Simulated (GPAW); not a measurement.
# CrN (R-3m) in GPAW: a series of runs

Aim: see how the results for CrN move with the level of theory and the settings. Levels: r2SCAN, PBE, PBE+U. Tasks: equation of state, hyperfine couplings.

All numbers are computed with GPAW 26.7.0; they aren't measurements. Logs are shortened: lines on timing, memory, paths and dates and some standing lists are left out, and cuts for length are marked. The log counts tension as positive stress, the text compression.

### 1 The crystal as given

Symmetry: R-3m, No. 166, trigonal system. The conventional cell has a = 3.009 Å, b = 3.009 Å, c = 6.840 Å, α = 90.00°, β = 90.00°, γ = 120.00°. Around Cr (site symmetry -3m) lie 6 N at 2.08 Å. N (site symmetry -3m) has 6 Cr at 2.08 Å as nearest neighbours.

The cell is a database's computed one.

### 2 Equation of state, r2SCAN, collinear spin, ferromagnetic start

Contents of run.py:

```python
from ase import Atoms
from ase.eos import EquationOfState
from ase.io import Trajectory
from ase.units import GPa
from ase.parallel import parprint
from gpaw import GPAW, PW

atoms = Atoms(['Cr', 'N'],
              cell=[[1.5045756221, 0.8686671404, 2.280129034],
                    [-1.5045756221, 0.8686671404, 2.280129034],
                    [0.0, -1.7373342808, 2.280129034]],
              scaled_positions=[[0.0, 0.0, 0.0],
                                [0.5, 0.5, 0.5]],
              pbc=True)
atoms.set_initial_magnetic_moments([3.0, 0.0])

traj = Trajectory('eos.traj', 'w')
volumes, energies = [], []
for x in [0.94, 0.96, 0.98, 1.0, 1.02, 1.04, 1.06]:
    a = atoms.copy()
    a.set_cell(atoms.cell * x**(1 / 3), scale_atoms=True)
    calc = GPAW(mode=PW(800),
                xc='MGGA_X_R2SCAN+MGGA_C_R2SCAN',
                kpts={'size': (9, 9, 9), 'gamma': True},
                occupations={'name': 'fermi-dirac', 'width': 0.05},
                nbands=15,
                convergence={'density': 1e-05, 'energy': 1e-05},
                maxiter=150,
                txt=f'eos-{x:.2f}.txt')
    a.calc = calc
    energies.append(a.get_potential_energy(force_consistent=True))
    volumes.append(a.get_volume())
    p = -a.get_stress()[:3].mean() / GPa
    calc.write(f'eos-{x:.2f}.gpw')
    traj.write(a)
    parprint(f'{x:.2f} {volumes[-1]:10.4f} A^3 {energies[-1]:14.6f} eV {p:9.3f} GPa', flush=True)

v0, e0, B = EquationOfState(volumes, energies, eos='birchmurnaghan').fit()
parprint(f'V0 = {v0:.4f} A^3, E0 = {e0:.6f} eV, B0 = {B / GPa:.2f} GPa')
```

Potentials or basis: GPAW PAW data sets (gpaw-data 1.2.1), pw.

Launch:

```console
$ OMP_NUM_THREADS=1 mpirun -n 4 gpaw python run.py
```

The log of the run:

```text
__  _  _
 | _ |_)|_||  |
 |__||  | ||/\| - 26.7.0

Input parameters:
  mode=PW(ecut=800.0),
  convergence={'density': 1e-05, 'energy': 1e-05},
  kpts=MonkhorstPack(size=(9, 9, 9), gamma=True),
  maxiter=150,
  nbands=15,
  occupations=Occupations(name='fermi-dirac', width=0.05),
  xc=XC(name='MGGA_X_R2SCAN+MGGA_C_R2SCAN')

Diagonalizing LCAO Hamiltonian
Converting LCAO to pw mode

       N

       Cr

Atoms  # Å, Bohr magnetons
|   | symbol |        x |         y |        z |    initial magnetic moments |
|---|--------|----------|-----------|----------|-----------------------------|
| 0 |     Cr | 0.000000 |  0.000000 | 0.000000 | ( 0.0000,  0.0000,  3.0000) |
| 1 |      N | 0.000000 | -0.000000 | 3.350374 | ( 0.0000,  0.0000,  0.0000) |

Unit cell  # Å
| periodic |         x |         y |        z |  lengths |    angles |
|----------|-----------|-----------|----------|----------|-----------|
|      yes |  1.473861 |  0.850934 | 2.233583 | 2.808068 | 63.318529 |
|      yes | -1.473861 |  0.850934 | 2.233583 | 2.808068 | 63.318529 |
|      yes |  0.000000 | -1.701869 | 2.233583 | 2.808068 | 63.318529 |

Number of symmetries: 12
Symmetry operations  # r_c * U_cc + t_c -> r_c
|    | kind |            matrix            |
|----|------|------------------------------|
|  0 |  E   |  1, 0, 0,  0, 1, 0,  0, 0, 1 |
|  1 |  σ   |  1, 0, 0,  0, 0, 1,  0, 1, 0 |
|  2 |  σ   |  0, 1, 0,  1, 0, 0,  0, 0, 1 |
|  3 |  C3  |  0, 1, 0,  0, 0, 1,  1, 0, 0 |
|  4 |  C3  |  0, 0, 1,  1, 0, 0,  0, 1, 0 |
|  5 |  σ   |  0, 0, 1,  0, 1, 0,  1, 0, 0 |
|  6 |  C2  |  0, 0,-1,  0,-1, 0, -1, 0, 0 |
|  7 |  S6  |  0, 0,-1, -1, 0, 0,  0,-1, 0 |
|  8 |  S6  |  0,-1, 0,  0, 0,-1, -1, 0, 0 |
|  9 |  C2  |  0,-1, 0, -1, 0, 0,  0, 0,-1 |
| 10 |  C2  | -1, 0, 0,  0, 0,-1,  0,-1, 0 |
| 11 |  i   | -1, 0, 0,  0,-1, 0,  0, 0,-1 |

BZ-sampling:
  Number of BZ points: 729
  Number of IBZ points: 85

  Monkhorst-Pack size: [9, 9, 9]
  Monkhorst-Pack shift: [0, 0, 0]

K-points  # in reciprocal-cell coordinates
|     |                                coordinates |     weight |
|-----|--------------------------------------------|------------|
|   0 | (  0.00000000,   0.00000000,   0.00000000) | 0.00137174 |
|   1 | (  0.11111111,   0.00000000,  -0.11111111) | 0.00823045 |
|   2 | (  0.11111111,   0.00000000,   0.00000000) | 0.00823045 |
|   3 | (  0.11111111,   0.11111111,  -0.11111111) | 0.00823045 |
|   4 | (  0.11111111,   0.11111111,   0.00000000) | 0.00823045 |
|   5 | (  0.11111111,   0.11111111,   0.11111111) | 0.00274348 |
|   6 | (  0.22222222,  -0.11111111,  -0.11111111) | 0.00823045 |
|   7 | (  0.22222222,   0.00000000,  -0.22222222) | 0.00823045 |
|   8 | (  0.22222222,   0.00000000,  -0.11111111) | 0.01646091 |
|   9 | (  0.22222222,   0.00000000,   0.00000000) | 0.00823045 |
| ... |                                            |            |
|  84 | (  0.44444444,   0.44444444,   0.44444444) | 0.00274348 |

Plane wave coefficients: 884
Cutoff: 800.0 eV

Spin-components: 2 (collinear spins)
Bands:           15
Projectors:      11
Spin-degeneracy: 1
Datatype:        complex128

Parallelization:
  kpt:    4
  domain: 1
  band:   1

Density:
  Valence electrons: 11.0
  Components: 2
  Grid points: [20 20 20]
  Charge: 0.0  # |e|

Potential:
  Grid points: [20 20 20]

species:
  Cr:
    name:    Chromium
    Z:       24.0
    valence: 6
    core:    18
    charge:  0.0  # [|e|]
    compensation charges:
      type: gauss
      rc: 0.35  # [Å]
      lmax: 2
    cutoffs:
      filter: 2.14  # [Å]
      core: 3.04  # [Å]
    projectors
    | kind |    occ | energy [eV] | rcut [Å] |
    |------|--------|-------------|----------|
    |   4s |  1.000 |      -4.007 |    1.164 |
    |   4p |  0.000 |      -0.989 |    1.217 |
    |   3d |  5.000 |      -2.913 |    1.111 |
    |    s |        |      23.205 |    1.164 |
    |    p |        |      26.223 |    1.217 |
    |    d |        |      24.299 |    1.111 |

    Using partial waves for Cr as LCAO basis

  N:
    name:    Nitrogen
    Z:       7.0
    valence: 5
    core:    2
    charge:  0.0  # [|e|]
    compensation charges:
      type: gauss
      rc: 0.18  # [Å]
      lmax: 2
    cutoffs:
      filter: 1.11  # [Å]
      core: 0.96  # [Å]
    projectors
    | kind |    occ | energy [eV] | rcut [Å] |
    |------|--------|-------------|----------|
    |   2s |  2.000 |     -18.583 |    0.603 |
    |   2p |  3.000 |      -7.089 |    0.529 |
    |    s |        |       8.629 |    0.603 |
    |    p |        |      20.123 |    0.529 |
    |    d |        |       0.000 |    0.577 |

    Using partial waves for N as LCAO basis

Reference energy: -30064.098954  # eV

eigensolver:
  PPCG
  Converge bands: occupied
  niter=2

density mixing:
  MSR1-Mixer
  Pratt-step length: 0.05
  Maximum mixing coefficient: 0.75
  Old densities: 10
  SVD Regularization: 0.005
  Good broyden scale: 1.0
  Trust region scale: 1.0
  Backstep threshold: 4.0
  History deletion threshold: 6.0
  Fourier metric: weight=20.0, sigma=0.015

occupation numbers:
  Fermi-Dirac:
    width: 0.0500  # eV

poisson solver:
  ecut: 6400.0  # eV

xc functional:
  name: MGGA_X_R2SCAN+MGGA_C_R2SCAN with 2 nearest neighbor stencil

convergence criteria:
- Maximum integral of absolute [dens]ity change: 1e-05 electrons / valence electron
- Maximum [total energy] change in last 3 cyles: 1e-05 eV / valence electron
- Maximum integral of absolute [eigenst]ate change: 4e-08 eV^2 / valence electron
maximum number of iterations: 150

SCF iterations
|iter     | |      energy | eigst |  dens |  magmom |
|---------|-|-------------|-------|-------|---------|
|iter:   1| |  -26.240865 | +0.09 |       |  +2.9877|
|iter:   2| |  -24.498015 | -1.03 | -0.62 |  +2.9543|
|iter:   3| |  -24.430501 | -0.95 | -0.66 |  +2.8561|
|iter:   4| |  -24.659517 | -2.01 | -0.96 |  +2.7565|
|iter:   5| |  -24.837136 | -1.96 | -1.16 |  +2.6642|
|iter:   6| |  -24.855175 | -2.78 | -1.76 |  +2.7015|
|iter:   7| |  -24.860543 | -3.38 | -2.03 |  +2.7669|
|iter:   8| |  -24.862169 | -3.65 | -2.29 |  +2.8395|
|iter:   9| |  -24.862065 | -5.19 | -2.84 |  +2.8300|
|iter:  10| |  -24.862141c| -5.00 | -3.18 |  +2.8354|
|iter:  11| |  -24.862113c| -6.06 | -3.45 |  +2.8312|
|iter:  12| |  -24.862129c| -6.60 | -4.04 |  +2.8318|
|iter:  13| |  -24.862126c| -7.99c| -4.54 |  +2.8314|
|iter:  14| |  -24.862126c| -8.55c| -5.30c|  +2.8314|

Converged in 14 steps
Energy contributions relative to reference atoms: (reference = -30064.098954)

Energy contributions:
  Kinetic:          10.410467
  Coulomb:         -12.236967
  Zero:              0.271965
  External:          0.000000
  Xc:              -23.302663
  Entropy:          -0.009858
  Spinorbit:         0.000000
  ----------------------------
  Free energy:     -24.867055
  Extrapolated:    -24.862126

dipole moment: (0.000000, 0.000000, -16.287419)  # |e|*Ang

Total magnetic moment: (0.000000, 0.000000, 2.831416)

Local magnetic moments
|        x |        y |        z |
|----------|----------|----------|
| 0.000000 | 0.000000 | 2.620199 |  # Cr   0
| 0.000000 | 0.000000 | 0.014758 |  # N    1

Fermi level: 12.072
Eigenvalues  # (at kpt = [0.000, 0.000, 0.000])
| band index |      eig [eV] | occ [0-1] |      eig [eV] | occ [0-1] |
|------------|---------------|-----------|---------------|-----------|
|          0 |        -6.531 |     1.000 |        -6.375 |     1.000 |
|          1 |         8.884 |     1.000 |        10.523 |     1.000 |
|          2 |         8.926 |     1.000 |        10.523 |     1.000 |
|          3 |         9.510 |     1.000 |        11.115 |     1.000 |
|          4 |        10.443 |     1.000 |        12.792 |     0.000 |
|          5 |        10.444 |     1.000 |        12.806 |     0.000 |
|          6 |        11.067 |     1.000 |        13.294 |     0.000 |
|          7 |        11.358 |     1.000 |        13.296 |     0.000 |
|          8 |        11.386 |     1.000 |        13.559 |     0.000 |
|          9 |        19.294 |     0.000 |        20.366 |     0.000 |
|         10 |        20.617 |     0.000 |        22.833 |     0.000 |
|         11 |        20.680 |     0.000 |        22.835 |     0.000 |
|         12 |        20.683 |     0.000 |        22.850 |     0.000 |
|         13 |        28.679 |     0.000 |        29.288 |     0.000 |
|         14 |        31.982 |     0.000 |        31.426 |     0.000 |

No gap
No difference between direct/indirect transitions

Stress tensor  # eV/Ang^3
|         x |         y |         z |
|-----------|-----------|-----------|
| -0.115662 |  0.000000 | -0.000000 |
|  0.000000 | -0.115662 |  0.000000 |
| -0.000000 |  0.000000 | -0.262143 |

# Writing to eos-0.94.gpw (mode='')
```

Run time: 3.9 min. Hardware: 4 MPI ranks of Arm Neoverse V2, shared host; peak memory 0.56 GiB.

What came out:

* Equilibrium volume: 9.21 Å³/atom (rough: see the caveat)
* Bulk modulus at fixed shape and positions: 243 GPa (rough)

Energy against volume, from the lowest point:
| volume (Å³/atom) | energy (meV/atom) |
| --- | --- |
| 8.404 | 63.21 |
| 8.583 | 36.46 |
| 8.761 | 17.48 |
| 8.940 | 5.72 |
| 9.119 | 0.17 |
| 9.298 | 0.00 |
| 9.477 | 5.08 |

Caveat: the cell was scaled at fixed shape and fractional positions, which overstates the stiffness of a crystal with free parameters, most of all of layers and chains; the PAW data sets were made with another functional, which shifts forces and pressure a little.

### 3 Hyperfine couplings, PBE, collinear spin, ferromagnetic start

Contents of run.py:

```python
import numpy as np
from ase.dft.bandgap import bandgap
from ase.io import read, write
from ase.units import GPa
from gpaw import GPAW, PW
from gpaw.hyperfine import hyperfine_parameters

atoms = read('POSCAR')
atoms.set_initial_magnetic_moments([3.0, 0.0])

calc = GPAW(mode=PW(680),
            xc='PBE',
            kpts={'size': (11, 11, 11), 'gamma': True},
            occupations={'name': 'fermi-dirac', 'width': 0.05},
            nbands=15,
            convergence={'density': 1e-05, 'energy': 1e-05},
            maxiter=150,
            txt='gpaw.txt')
atoms.calc = calc
energy = atoms.get_potential_energy()
forces = atoms.get_forces()
stress = atoms.get_stress()
calc.write('gs.gpw')
write('result.traj', atoms)
print(f'Energy: {energy:.6f} eV')
print('Forces (eV/A):')
print(forces.round(4))
print('Stress (GPa):', (stress / GPa).round(3))
print('Moments:', calc.get_magnetic_moments().round(3))
print('Fermi level:', round(calc.get_fermi_level(), 4), 'eV')
print(f'Gap: {bandgap(calc)[0]:.4f} eV, direct: {bandgap(calc, direct=True)[0]:.4f} eV')

mu_N = 3.15245125e-8  # eV/T
for core in (False, True):
    try:
        A = hyperfine_parameters(calc, exclude_core=not core)
    except AssertionError:
        print('The core levels were not found')
        break
    for a, A_vv in zip(atoms, A):
        iso = np.trace(A_vv) / 3
        dip = np.linalg.eigvalsh(A_vv - iso * np.eye(3))
        print('with core' if core else 'valence', a.symbol, f'contact field {iso / (2 * mu_N):.3f} T, dipolar',
              *(dip / (2 * mu_N)).round(3), 'T')
```

Contents of POSCAR:

```
CrN
1.0
    1.5045756221      0.8686671404      2.2801290340
   -1.5045756221      0.8686671404      2.2801290340
    0.0000000000     -1.7373342808      2.2801290340
Cr N
1 1
Direct
    0.0000000000      0.0000000000      0.0000000000
    0.5000000000      0.5000000000      0.5000000000
```

Potentials or basis: GPAW PAW data sets (gpaw-data 1.2.1), pw.

Launch:

```console
$ OMP_NUM_THREADS=1 python run.py
```

gpaw.txt:

```text
__  _  _
 | _ |_)|_||  |
 |__||  | ||/\| - 26.7.0

Input parameters:
  mode=PW(ecut=680.0),
  convergence={'density': 1e-05, 'energy': 1e-05},
  kpts=MonkhorstPack(size=(11, 11, 11), gamma=True),
  maxiter=150,
  nbands=15,
  occupations=Occupations(name='fermi-dirac', width=0.05),
  xc=XC(name='PBE')

Diagonalizing LCAO Hamiltonian
Converting LCAO to pw mode

       N

       Cr

Atoms  # Å, Bohr magnetons
|   | symbol |        x |        y |        z |    initial magnetic moments |
|---|--------|----------|----------|----------|-----------------------------|
| 0 |     Cr | 0.000000 | 0.000000 | 0.000000 | ( 0.0000,  0.0000,  3.0000) |
| 1 |      N | 0.000000 | 0.000000 | 3.420194 | ( 0.0000,  0.0000,  0.0000) |

Unit cell  # Å
| periodic |         x |         y |        z |  lengths |    angles |
|----------|-----------|-----------|----------|----------|-----------|
|      yes |  1.504576 |  0.868667 | 2.280129 | 2.866587 | 63.318529 |
|      yes | -1.504576 |  0.868667 | 2.280129 | 2.866587 | 63.318529 |
|      yes |  0.000000 | -1.737334 | 2.280129 | 2.866587 | 63.318529 |

Number of symmetries: 12
Symmetry operations  # r_c * U_cc + t_c -> r_c
|    | kind |            matrix            |
|----|------|------------------------------|
|  0 |  E   |  1, 0, 0,  0, 1, 0,  0, 0, 1 |
|  1 |  σ   |  1, 0, 0,  0, 0, 1,  0, 1, 0 |
|  2 |  σ   |  0, 1, 0,  1, 0, 0,  0, 0, 1 |
|  3 |  C3  |  0, 1, 0,  0, 0, 1,  1, 0, 0 |
|  4 |  C3  |  0, 0, 1,  1, 0, 0,  0, 1, 0 |
|  5 |  σ   |  0, 0, 1,  0, 1, 0,  1, 0, 0 |
|  6 |  C2  |  0, 0,-1,  0,-1, 0, -1, 0, 0 |
[... 156 lines left out ...]

Energy contributions:
  Kinetic:          -3.651714
  Coulomb:          -1.301892
  Zero:              0.270895
  External:          0.000000
  Xc:              -13.711077
  Entropy:          -0.017841
  Spinorbit:         0.000000
  ----------------------------
  Free energy:     -18.411629
  Extrapolated:    -18.402708

dipole moment: (-0.000000, 0.000000, -16.711360)  # |e|*Ang

Total magnetic moment: (0.000000, 0.000000, 2.443496)

Local magnetic moments
|        x |        y |         z |
|----------|----------|-----------|
| 0.000000 | 0.000000 |  2.323488 |  # Cr   0
| 0.000000 | 0.000000 | -0.019897 |  # N    1

Fermi level: 11.381
Eigenvalues  # (at kpt = [0.000, 0.000, 0.000])
| band index |      eig [eV] | occ [0-1] |      eig [eV] | occ [0-1] |
|------------|---------------|-----------|---------------|-----------|
|          0 |        -6.021 |     1.000 |        -5.912 |     1.000 |
|          1 |         8.755 |     1.000 |         9.682 |     1.000 |
|          2 |         8.756 |     1.000 |         9.682 |     1.000 |
|          3 |         9.292 |     1.000 |        10.192 |     1.000 |
|          4 |         9.725 |     1.000 |        11.171 |     0.985 |
|          5 |         9.725 |     1.000 |        11.172 |     0.985 |
|          6 |        10.210 |     1.000 |        11.830 |     0.000 |
|          7 |        10.211 |     1.000 |        11.851 |     0.000 |
|          8 |        10.295 |     1.000 |        11.852 |     0.000 |
|          9 |        17.112 |     0.000 |        17.756 |     0.000 |
|         10 |        20.215 |     0.000 |        21.830 |     0.000 |
|         11 |        20.219 |     0.000 |        21.832 |     0.000 |
|         12 |        20.222 |     0.000 |        21.839 |     0.000 |
|         13 |        26.610 |     0.000 |        27.032 |     0.000 |
|         14 |        29.753 |     0.000 |        29.605 |     0.000 |

No gap
No difference between direct/indirect transitions

Forces  # eV/Ang
|       x |        y |        z |
|---------|----------|----------|
| 0.00000 | -0.00000 | -0.00000 |  # Cr   0
| 0.00000 |  0.00000 |  0.00000 |  # N    1

Stress tensor  # eV/Ang^3
|        x |         y |         z |
|----------|-----------|-----------|
| 0.047589 | -0.000000 |  0.000000 |
| 0.000000 |  0.047589 |  0.000000 |
| 0.000000 |  0.000000 | -0.046991 |

# Writing to gs.gpw (mode='')
```

stdout:

```text
Energy: -18.402708 eV
Forces (eV/A):
[[ 0. -0. -0.]
 [ 0.  0.  0.]]
Stress (GPa): [ 7.625  7.625 -7.529  0.     0.    -0.   ]
Moments: [ 2.323 -0.02 ]
Fermi level: 11.3808 eV
Gap: 0.0000 eV, direct: 0.0000 eV
valence Cr contact field 15.973 T, dipolar -0.078 -0.078 0.156 T
valence N contact field -1.280 T, dipolar -0.398 0.199 0.199 T
with core Cr contact field -9.228 T, dipolar -0.078 -0.078 0.156 T
with core N contact field -0.951 T, dipolar -0.398 0.199 0.199 T
```

Run time: 93 s. Hardware: 1 thread of Intel Xeon Platinum 8375C at 2.90GHz (Ice Lake), shared host; peak memory 0.21 GiB.

Results:

```yaml
Free_energy: -18.4116 eV
Pressure: -2.6 GPa
Band_gap_on_the_k_mesh: none (metal or under the smearing width)
Net_moment: 2.44 μB per cell
Site_moments: Cr +2.32; N -0.02 μB
```

Stress tensor (GPa, compression positive):
```
-7.62  0.00  0.00
 0.00 -7.62  0.00
 0.00  0.00  7.53
```

Caveat: the cutoff is short for stress and forces, so pressures can be off by a GPa or more; the dipolar part lacks the spin inside other atoms' spheres; a cell with one magnetic atom can't hold antiferromagnetic order, which such compounds often take. With open d or f shells a metallic result of PBE can be an artefact of self-interaction; +U or a hybrid may open a gap.

[end of part 1 of 2]
